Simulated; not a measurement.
# SrAg5: energies, forces and stress near the listed structure

Aim: see how energy, forces, stress and gap of SrAg5 answer to swapped elements, distortions that keep the symmetry, other functionals. Nothing is relaxed unless a step says so.

Program: an electronic-structure code. Level of theory: DFT PBEsol, scalar-relativistic, plane waves, PAW. These are calculated values, not measurements.

## 1. Starting point

Symmetry: P6/mmm, No. 191, hexagonal system. The conventional cell has a = 5.675 Å, b = 5.675 Å, c = 4.619 Å, α = 90.00°, β = 90.00°, γ = 120.00°. Sr (site symmetry 6/mmm) is surrounded by 18 Ag at 3.28 to 3.66 Å. Around Ag (site symmetry -6m2) lie 6 Ag at 2.83 Å. Ag (site symmetry mmm) is surrounded by 8 Ag at 2.83 to 2.84 Å.

Coordinates:

```cif
data_structure
_symmetry_space_group_name_H-M 'P 1'
_symmetry_Int_Tables_number 1
_cell_length_a 5.6750
_cell_length_b 5.6750
_cell_length_c 4.6190
_cell_angle_alpha 90.000
_cell_angle_beta 90.000
_cell_angle_gamma 120.000
_cell_volume 128.83
loop_
_atom_site_label
_atom_site_type_symbol
_atom_site_fract_x
_atom_site_fract_y
_atom_site_fract_z
_atom_site_occupancy
Sr1 Sr 0.00000 0.00000 0.00000 1
Ag1 Ag 0.33333 0.66667 0.00000 1
Ag2 Ag 0.66667 0.33333 0.00000 1
Ag3 Ag 0.50000 0.00000 0.50000 1
Ag4 Ag 0.50000 0.50000 0.50000 1
Ag5 Ag 0.00000 0.50000 0.50000 1
```

The structure comes from the Crystallography Open Database.

## 2. One element swapped, cell strained: Ag → Nb, first probe

The change: Nb takes all sites of Ag, and lengths are scaled by 1.062 as a first guess of the size; strain xx, yy, zz, yz, xz, xy = +3.4, +3.4, +4.9, +0.0, +0.0, +0.0 %.

Contents of input.yaml:

```yaml
crystal:
  lattice:
    - [6.2335548351, 0.0, 0.0]
    - [-3.1167774175, 5.3984168431, 0.0]
    - [0.0, 0.0, 5.1471986157]
  atoms:
    - { symbol: Sr, position: [0.0, 0.0, 0.0] }
    - { symbol: Nb, position: [0.3333333333, 0.6666666667, 0.0] }
    - { symbol: Nb, position: [0.6666666667, 0.3333333333, 0.0] }
    - { symbol: Nb, position: [0.5, 0.0, 0.5] }
    - { symbol: Nb, position: [0.5, 0.5, 0.5] }
    - { symbol: Nb, position: [0.0, 0.5, 0.5] }
basis:
  ecutwfc: 420
kpoints:
  mp_grid: { grid: [3, 3, 4] }
hamiltonian:
  xc: pbesol
scf:
  occupations: { method: gaussian, width: 0.1 }
output:
  forces: true
  stress: true
  eigenvalues: true
```

What it wrote, shortened:

```text
[...]
SCF converged after 8 iterations
Free energy (F): -25962.741222 eV
[...]
E sigma→0 (E₀):  -25962.702582 eV
Entropy (-TS):   -0.077280 eV (-12.880 meV/atom)
Fermi energy:    9.914682 eV
[...]
--- Forces (eV/Å), atoms counted from 1 ---
  atom   1  Sr     0.00000000     0.00000000     0.00000000
  atom   2  Nb    -0.00000000    -0.00000000     0.00000000
  atom   3  Nb     0.00000000     0.00000000     0.00000000
  atom   4  Nb     0.00000000     0.00000000     0.00000000
  atom   5  Nb     0.00000000     0.00000000     0.00000000
  atom   6  Nb     0.00000000     0.00000000     0.00000000
[...]
--- Stress (GPa, compression-positive) ---
      -15.951114      -0.000000       0.000000
       -0.000000     -15.951114       0.000000
        0.000000       0.000000     -25.693074
  P = ⅓ Tr σ = -19.1984 GPa (-191.984 kbar)
--- Band table (eV; the first three rows and the last of 9) ---
[...]
```

Run time: 3.6 s. Hardware: 1 thread of an Arm CPU, shared host; peak memory 0.4 GiB.

## 3. One element swapped, cell strained: Ag → Nb

input.yaml: that of step 2 with these lines changed.

```diff
@@ -15,3 +15,3 @@
 kpoints:
-  mp_grid: { grid: [3, 3, 4] }
+  mp_grid: { grid: [9, 9, 8] }
 hamiltonian:
@@ -24 +24,2 @@
   eigenvalues: true
+  populations: true
```

What it wrote, shortened:

```text
Warning: RAYON_NUM_THREADS=1 ignored (pool sized by the plan → 1); use --threads N
[...]
Pseudopotentials: kind: paw
Pseudopotential: Sr, paw, valence charge 10, recommended cutoff 420 eV (normal), Sr.paw
Pseudopotential: Nb, paw, valence charge 13, recommended cutoff 420 eV (normal), Nb.paw
Functional definition: PBEsol
[...]
Crystal: 6 atoms, lattice volume = 173.210 Å³
Basis set: ecut = 420 eV, 3401 PW (Γ), exchange–correlation on 90×90×72 points (8 copies of the dense FFT grid, shifted against one another)
Bands: 45, of which v1, the nominal top of the filled ones, is band 38 counted from 1 (37 counted from 0)
Symmetry: 24 space group operations
Space group: P6/mmm (ITA 191), of the structure as read, at distance tolerance 5.6e-5 Å
k-points: 60 of 648
[...]
SCF iter   1: F=—  HF=-25962.725658 eV  |F-HF|=—  |Δ(HF+E_count)|=         —  Δρ=4.84e-3  dr2=8.15e-2  ethr=1.77e-3  ⟨swp⟩=7.2  Hψ=11524  notcnv=0
[...]
Free energy (F): -25962.717177 eV
[...]
E sigma→0 (E₀):  -25962.682972 eV
Entropy (-TS):   -0.068410 eV (-11.402 meV/atom)
Fermi energy:    9.910282 eV
[...]
--- Forces (eV/Å), atoms counted from 1 ---
  atom   1  Sr     0.00000000     0.00000000     0.00000000
  atom   2  Nb    -0.00000000    -0.00000000     0.00000000
  atom   3  Nb     0.00000000     0.00000000     0.00000000
  atom   4  Nb    -0.00000000     0.00000000     0.00000000
  atom   5  Nb     0.00000000     0.00000000     0.00000000
  atom   6  Nb     0.00000000     0.00000000     0.00000000
[...]
--- Stress (GPa, compression-positive) ---
      -15.580010      -0.000000       0.000000
       -0.000000     -15.580010       0.000000
        0.000000       0.000000     -25.891502
  P = ⅓ Tr σ = -19.0172 GPa (-190.172 kbar)
--- Band table (eV; the first three rows and the last of 60) ---
[...]
--- Löwdin populations: 6 sites ---
  site symbol       q [e]
     0     Sr      8.6481
     1     Nb     13.1934
     2     Nb     13.1934
     3     Nb     13.1274
     4     Nb     13.1274
     5     Nb     13.1274
  spilling = 0.007771 (of n_electrons = 75.000000)
```

Run time: 25 s. Hardware: 1 thread of an Arm CPU, shared host; peak memory 0.58 GiB.

Site by site:

| atom | Löwdin electrons |
| --- | --- |
| Sr1 | 8.65 |
| Nb2 | 13.19 |
| Nb3 | 13.19 |
| Nb4 | 13.13 |
| Nb5 | 13.13 |
| Nb6 | 13.13 |

The Löwdin counts miss 0.58 of the 75 electrons, which the atomic orbitals do not span, so they are no charges.

## 4. A change within the space group

Against the listed cell: strain xx, yy, zz, yz, xz, xy = +1.6, +1.6, +3.1, +0.0, +0.0, +0.0 %.

Contents of input.yaml:

```yaml
crystal:
  lattice:
    - [5.7675574164, 0.0, 0.0]
    - [-2.8837787082, 4.9948512404, 0.0]
    - [0.0, 0.0, 4.76362089]
  atoms:
    - { symbol: Sr, position: [0.0, 0.0, 0.0] }
    - { symbol: Ag, position: [0.3333333333, 0.6666666667, 0.0] }
    - { symbol: Ag, position: [0.6666666667, 0.3333333333, 0.0] }
    - { symbol: Ag, position: [0.5, 0.0, 0.5] }
    - { symbol: Ag, position: [0.5, 0.5, 0.5] }
    - { symbol: Ag, position: [0.0, 0.5, 0.5] }
basis:
  ecutwfc: 420
kpoints:
  mp_grid: { grid: [9, 9, 8] }
hamiltonian:
  xc: pbesol
scf:
  occupations: { method: gaussian, width: 0.1 }
output:
  forces: true
  stress: true
  eigenvalues: true
```

What it wrote, shortened:

```text
Warning: RAYON_NUM_THREADS=1 ignored (pool sized by the plan → 1); use --threads N
[...]
[... 2 set-up lines as earlier in the session ...]
Pseudopotential: Ag, paw, valence charge 19, recommended cutoff 420 eV (normal), Ag.paw
[... 1 set-up line as earlier in the session ...]
[...]
Crystal: 6 atoms, lattice volume = 137.231 Å³
Basis set: ecut = 420 eV, 2691 PW (Γ), exchange–correlation on 80×80×64 points (8 copies of the dense FFT grid, shifted against one another)
Bands: 63, of which v1, the nominal top of the filled ones, is band 53 counted from 1 (52 counted from 0)
[... 1 set-up line as earlier in the session ...]
Space group: P6/mmm (ITA 191), of the structure as read, at distance tolerance 5.2e-5 Å
k-points: 60 of 648
[...]
SCF iter   1: F=—  HF=-41104.299594 eV  |F-HF|=—  |Δ(HF+E_count)|=         —  Δρ=7.67e-3  dr2=7.75e-2  ethr=1.77e-3  ⟨swp⟩=7.6  Hψ=15818  notcnv=0  defer=31
[...]
SCF iter   7: F=-41104.279949 eV  HF=-41104.279949 eV  |F-HF|=1.38e-8  |Δ(HF+E_count)|=   8.87e-8  Δρ=4.83e-6  dr2=6.69e-8  ethr=9.52e-11  ⟨swp⟩=10.6  Hψ=17523  notcnv=0
[...]
SCF converged after 7 iterations
Free energy (F): -41104.279949 eV
[...]
E sigma→0 (E₀):  -41104.272975 eV
Entropy (-TS):   -0.013948 eV (-2.325 meV/atom)
Fermi energy:    12.480457 eV
[...]
--- Forces (eV/Å), atoms counted from 1 ---
  atom   1  Sr     0.00000000     0.00000000     0.00000000
  atom   2  Ag    -0.00000000    -0.00000000     0.00000000
  atom   3  Ag     0.00000000     0.00000000     0.00000000
  atom   4  Ag     0.00000000    -0.00000000     0.00000000
  atom   5  Ag     0.00000000     0.00000000     0.00000000
  atom   6  Ag     0.00000000    -0.00000000     0.00000000
[...]
--- Stress (GPa, compression-positive) ---
       -5.272827       0.000000       0.000000
       -0.000000      -5.272827       0.000000
        0.000000       0.000000      -6.620606
  P = ⅓ Tr σ = -5.7221 GPa (-57.221 kbar)
--- Band table (eV; the first three rows and the last of 60) ---
[...]
```

It took 22 s on 1 thread of an Arm CPU, shared host; peak memory 0.6 GiB.

## 5. One element swapped, cell strained: Ag → Pd, first probe

What differs from the listed cell: Pd takes all sites of Ag, and lengths are scaled by 0.980 as a first guess of the size; strain xx, yy, zz, yz, xz, xy = +3.8, +3.8, +5.3, +0.0, +0.0, +0.0 %.

Contents of input.yaml:

```yaml
crystal:
  lattice:
    - [5.7772880644, 0.0, 0.0]
    - [-2.8886440322, 5.0032782288, 0.0]
    - [0.0, 0.0, 4.7701852923]
  atoms:
    - { symbol: Sr, position: [0.0, 0.0, 0.0] }
    - { symbol: Pd, position: [0.3333333333, 0.6666666667, 0.0] }
    - { symbol: Pd, position: [0.6666666667, 0.3333333333, 0.0] }
    - { symbol: Pd, position: [0.5, 0.0, 0.5] }
    - { symbol: Pd, position: [0.5, 0.5, 0.5] }
    - { symbol: Pd, position: [0.0, 0.5, 0.5] }
basis:
  ecutwfc: 420
kpoints:
  mp_grid: { grid: [6, 6, 4] }
hamiltonian:
  xc: pbesol
scf:
  occupations: { method: gaussian, width: 0.1 }
output:
  forces: true
  stress: true
  eigenvalues: true
```

What it wrote, shortened:

```text
[...]
SCF converged after 8 iterations
Free energy (F): -38025.561478 eV
[...]
E sigma→0 (E₀):  -38025.547032 eV
Entropy (-TS):   -0.028892 eV (-4.815 meV/atom)
Fermi energy:    11.189885 eV
[...]
--- Forces (eV/Å), atoms counted from 1 ---
  atom   1  Sr     0.00000000     0.00000000     0.00000000
  atom   2  Pd    -0.00000000    -0.00000000    -0.00000000
  atom   3  Pd    -0.00000000     0.00000000     0.00000000
  atom   4  Pd    -0.00000000     0.00000000     0.00000000
  atom   5  Pd    -0.00000000     0.00000000     0.00000000
  atom   6  Pd     0.00000000    -0.00000000     0.00000000
[...]
--- Stress (GPa, compression-positive) ---
      -15.702852       0.000000       0.000000
        0.000000     -15.702852      -0.000000
        0.000000      -0.000000     -18.926278
  P = ⅓ Tr σ = -16.7773 GPa (-167.773 kbar)
--- Band table (eV; the first three rows and the last of 21) ---
[...]
```

Wall time 9.1 s (1 thread of an Arm CPU, shared host); peak memory 0.43 GiB.

## 6. One element swapped, cell strained: Ag → Pd

input.yaml: that of step 5 with these lines changed.

```diff
@@ -15,3 +15,3 @@
 kpoints:
-  mp_grid: { grid: [6, 6, 4] }
+  mp_grid: { grid: [9, 9, 8] }
 hamiltonian:
@@ -24 +24,2 @@
   eigenvalues: true
+  populations: true
```

What it wrote, shortened:

```text
Warning: RAYON_NUM_THREADS=1 ignored (pool sized by the plan → 1); use --threads N
[...]
[... 2 set-up lines as earlier in the session ...]
Pseudopotential: Pd, paw, valence charge 18, recommended cutoff 420 eV (normal), Pd.paw
[... 1 set-up line as earlier in the session ...]
[...]
Crystal: 6 atoms, lattice volume = 137.884 Å³
Basis set: ecut = 420 eV, 2691 PW (Γ), exchange–correlation on 80×80×64 points (8 copies of the dense FFT grid, shifted against one another)
Bands: 60, of which v1, the nominal top of the filled ones, is band 50 counted from 1 (49 counted from 0)
[... 2 set-up lines as earlier in the session ...]
k-points: 60 of 648
[...]
Free energy (F): -38025.525219 eV
[...]
E sigma→0 (E₀):  -38025.505086 eV
Entropy (-TS):   -0.040267 eV (-6.711 meV/atom)
Fermi energy:    11.217947 eV
[...]
--- Forces (eV/Å), atoms counted from 1 ---
  atom   1  Sr     0.00000000     0.00000000     0.00000000
  atom   2  Pd     0.00000000    -0.00000000    -0.00000000
  atom   3  Pd    -0.00000000     0.00000000     0.00000000
  atom   4  Pd     0.00000000     0.00000000     0.00000000
  atom   5  Pd     0.00000000     0.00000000     0.00000000
  atom   6  Pd     0.00000000    -0.00000000     0.00000000
[...]
--- Stress (GPa, compression-positive) ---
      -15.679732      -0.000000       0.000000
        0.000000     -15.679732      -0.000000
        0.000000      -0.000000     -18.806812
  P = ⅓ Tr σ = -16.7221 GPa (-167.221 kbar)
--- Band table (eV; the first three rows and the last of 60) ---
[...]
--- Löwdin populations: 6 sites ---
  site symbol       q [e]
     0     Sr      9.3324
     1     Pd     17.5427
     2     Pd     17.5427
     3     Pd     17.4584
     4     Pd     17.4584
     5     Pd     17.4584
  spilling = 0.032070 (of n_electrons = 100.000000)
```

Run time: 27 s. Hardware: 1 thread of an Arm CPU, shared host; peak memory 0.57 GiB.

By site:

| atom | Löwdin electrons |
| --- | --- |
| Sr1 | 9.33 |
| Pd2 | 17.54 |
| Pd3 | 17.54 |
| Pd4 | 17.46 |
| Pd5 | 17.46 |
| Pd6 | 17.46 |

The Löwdin counts miss 3.21 of the 100 electrons, which the atomic orbitals do not span, so they are no charges.

## 7. Another functional, on a distorted cell: PBE

Against the listed cell: strain xx, yy, zz, yz, xz, xy = -3.8, -3.8, +2.2, +0.0, +0.0, +0.0 %.

Contents of input.yaml:

```yaml
crystal:
  lattice:
    - [5.4566242653, 0.0, 0.0]
    - [-2.7283121326, 4.7255752327, 0.0]
    - [0.0, 0.0, 4.71840088]
  atoms:
    - { symbol: Sr, position: [0.0, 0.0, 0.0] }
    - { symbol: Ag, position: [0.3333333333, 0.6666666667, 0.0] }
    - { symbol: Ag, position: [0.6666666667, 0.3333333333, 0.0] }
    - { symbol: Ag, position: [0.5, 0.0, 0.5] }
    - { symbol: Ag, position: [0.5, 0.5, 0.5] }
    - { symbol: Ag, position: [0.0, 0.5, 0.5] }
basis:
  ecutwfc: 420
kpoints:
  mp_grid: { grid: [9, 9, 8] }
hamiltonian:
  xc: pbe
scf:
  occupations: { method: gaussian, width: 0.1 }
output:
  forces: true
  stress: true
  eigenvalues: true
```

What it wrote, shortened:

```text
Warning: RAYON_NUM_THREADS=1 ignored (pool sized by the plan → 1); use --threads N
[...]
[... 3 set-up lines as earlier in the session ...]
Functional definition: PBE
[...]
Crystal: 6 atoms, lattice volume = 121.667 Å³
Basis set: ecut = 420 eV, 2385 PW (Γ), exchange–correlation on 80×80×64 points (8 copies of the dense FFT grid, shifted against one another)
Bands: 63, of which v1, the nominal top of the filled ones, is band 53 counted from 1 (52 counted from 0)
[... 1 set-up line as earlier in the session ...]
Space group: P6/mmm (ITA 191), of the structure as read, at distance tolerance 5.0e-5 Å
k-points: 60 of 648
[...]
SCF iter   1: F=—  HF=-41497.876472 eV  |F-HF|=—  |Δ(HF+E_count)|=         —  Δρ=1.75e-3  dr2=9.60e-3  ethr=1.77e-3  ⟨swp⟩=8.0  Hψ=15888  notcnv=0  defer=41
[...]
SCF iter   8: F=-41497.879539 eV  HF=-41497.879539 eV  |F-HF|=2.79e-9  |Δ(HF+E_count)|=   3.35e-8  Δρ=1.48e-6  dr2=4.87e-9  ethr=9.52e-11  ⟨swp⟩=9.7  Hψ=15236  notcnv=0
[...]
SCF converged after 8 iterations
Free energy (F): -41497.879539 eV
[...]
E sigma→0 (E₀):  -41497.873136 eV
Entropy (-TS):   -0.012805 eV (-2.134 meV/atom)
Fermi energy:    14.835420 eV
[...]
--- Forces (eV/Å), atoms counted from 1 ---
  atom   1  Sr     0.00000000    -0.00000000     0.00000000
  atom   2  Ag     0.00000000    -0.00000000     0.00000000
  atom   3  Ag    -0.00000000     0.00000000     0.00000000
  atom   4  Ag     0.00000000    -0.00000000     0.00000000
  atom   5  Ag     0.00000000     0.00000000     0.00000000
  atom   6  Ag     0.00000000     0.00000000     0.00000000
[...]
--- Stress (GPa, compression-positive) ---
        8.761483       0.000000       0.000000
       -0.000000       8.761483       0.000000
        0.000000       0.000000       4.623871
  P = ⅓ Tr σ = 7.3823 GPa (73.823 kbar)
--- Band table (eV; the first three rows and the last of 60) ---
[...]
```

Wall time 21 s (1 thread of an Arm CPU, shared host); peak memory 0.56 GiB.

## 8. Results

```
step                                          case  energy (meV/atom)  pressure (GPa)  largest force (eV/Å)  gap on the mesh (eV)
                          listed cell, run earlier                  0            -2.1                  0.00                  0.00
   3   one element swapped, cell strained: Ag → Nb                n/a           -19.0                  0.00                  0.00
   4               a change within the space group              +36.4            -5.7                  0.00                  0.00
   6   one element swapped, cell strained: Ag → Pd                n/a           -16.7                  0.00                  0.00
   7  another functional, on a distorted cell: PBE                n/a             7.4                  0.00                  0.00
```

Energies are counted from the listed cell, with the smearing taken to zero. Other atoms or functionals have another zero of energy (n/a). A gap of 0.00 means none on the mesh at this level.

What this shows: The listed cell carries -2.1 GPa and forces up to 0.00 eV/Å at this level, so it is not this functional's equilibrium. The comparable points lie above the listed cell.

Hardware for the timed runs behind this: one thread of Arm Neoverse V1 (where recorded). Some machines were shared with other jobs. The program was a development build.
